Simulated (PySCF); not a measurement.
# The bond of HBr, level by level

What are the lowest state that PBE0 finds, the bond length, vibrational wavenumber and bond energy of HBr, and how much do these hang on the method?

Program: PySCF 2.14.0. Level of theory: H def2-TZVPP, Br def2-TZVPP, no relativity. These are calculated values, not measurements.

## 1. The job

The job is set up so:

```yaml
atoms: H, Br
charge: 0
basis: H def2-TZVPP, Br def2-TZVPP
Hamiltonian: no relativity
basis_functions: 62
electrons_treated: 36
masses_in_u: 1.0078, 78.9183
levels: PBE0, PBE, r²SCAN, BP86, B2PLYP, BLYP, PW91, ωB97X, HF, MP2, SCS-MP2, CCSD, CCSD(T)
grid: 80 radial by 434 angular points
occupations: held fixed by the projection of orbital angular momentum
dissociation_limit: H + Br, each in its ground configuration
starting_distance_in_angstrom: 1.435
values_of_2S_to_try: 0, 2
```

Started as:

```
$ OMP_NUM_THREADS=1 python dia.py task.json out
```

After this run come: PBE0 along the bond; Higher solutions at PBE0; PBE (GGA); r²SCAN; BP86 (GGA); B2PLYP; BLYP (GGA); PW91 (GGA); ωB97X (range-separated hybrid); RHF; Correlated methods on the Hartree–Fock reference.

Before running it: what results should come out? Wanted: for each run, Re; ωe; De; μ.

As calculated:

Lowest PBE0 solution found, without spin–orbit coupling: ¹Σ⁺ (singlet), closed shell. The other levels ran on it alone.

| level | Re (Å) | ωe (cm⁻¹) | De (eV) | μ (D) |
| --- | --- | --- | --- | --- |
| RHF | 1.407 | 2794 | 2.82 | -0.99 |
| RHF-MP2 | 1.409 | 2742 | 3.99 | n/a |
| RHF-SCS-MP2 | 1.411 | 2722 | 3.98 | n/a |
| RHF-CCSD | 1.413 | 2693 | 3.95 | n/a |
| RHF-CCSD(T) | 1.415 | 2675 | 4.00 | n/a |
| PBE | 1.432 | 2574 | 4.03 | -0.89 |
| PW91 | 1.431 | 2576 | 4.05 | -0.89 |
| BLYP | 1.436 | 2533 | 3.97 | -0.87 |
| BP86 | 1.433 | 2564 | 4.16 | -0.90 |
| r²SCAN | 1.420 | 2649 | 4.05 | -0.95 |
| PBE0 | 1.420 | 2669 | 3.97 | -0.93 |
| ωB97X | 1.416 | 2716 | 3.96 | -0.94 |
| B2PLYP | 1.417 | 2671 | 3.98 | -0.95 |
| measured | 1.414435 | 2648.975 | n/a | n/a |

De is counted to H + Br in their ground configurations. A positive dipole means H(−)Br(+).

Measured values: Huber and Herzberg, Constants of Diatomic Molecules, 1979.

Differences from the measured constants:

| level | Re (mÅ) | ωe (%) |
| --- | --- | --- |
| RHF | -7 | +5.5 |
| RHF-MP2 | -6 | +3.5 |
| RHF-SCS-MP2 | -4 | +2.8 |
| RHF-CCSD | -1 | +1.7 |
| RHF-CCSD(T) | +1 | +1.0 |
| PBE | +18 | -2.8 |
| PW91 | +16 | -2.7 |
| BLYP | +21 | -4.4 |
| BP86 | +18 | -3.2 |
| r²SCAN | +6 | 0.0 |
| PBE0 | +6 | +0.7 |
| ωB97X | +1 | +2.5 |
| B2PLYP | +3 | +0.8 |

Judged by the measured constants: best bond length RHF-CCSD and RHF-CCSD(T) and ωB97X (1 mÅ off), worst BLYP (+21 mÅ); best wavenumber r²SCAN (0.0 %), worst RHF (+5.5 %). Hartree–Fock falls on the short and stiff side, its usual fault. PBE gives a bond that is too long and too soft, as GGAs tend to. Of the levels with a De here, RHF gives the least (2.82 eV) and BP86 the most (4.16 eV).

Correlated steps freeze 9 core orbitals. B2PLYP dipoles, levels and charges come from its SCF part alone.

**Sources of the measured values.**

From Huber and Herzberg, Constants of Diatomic Molecules, 1979, for the gas: bond length Re 1.41444 Å; harmonic wavenumber ωe 2648.97 cm⁻¹.
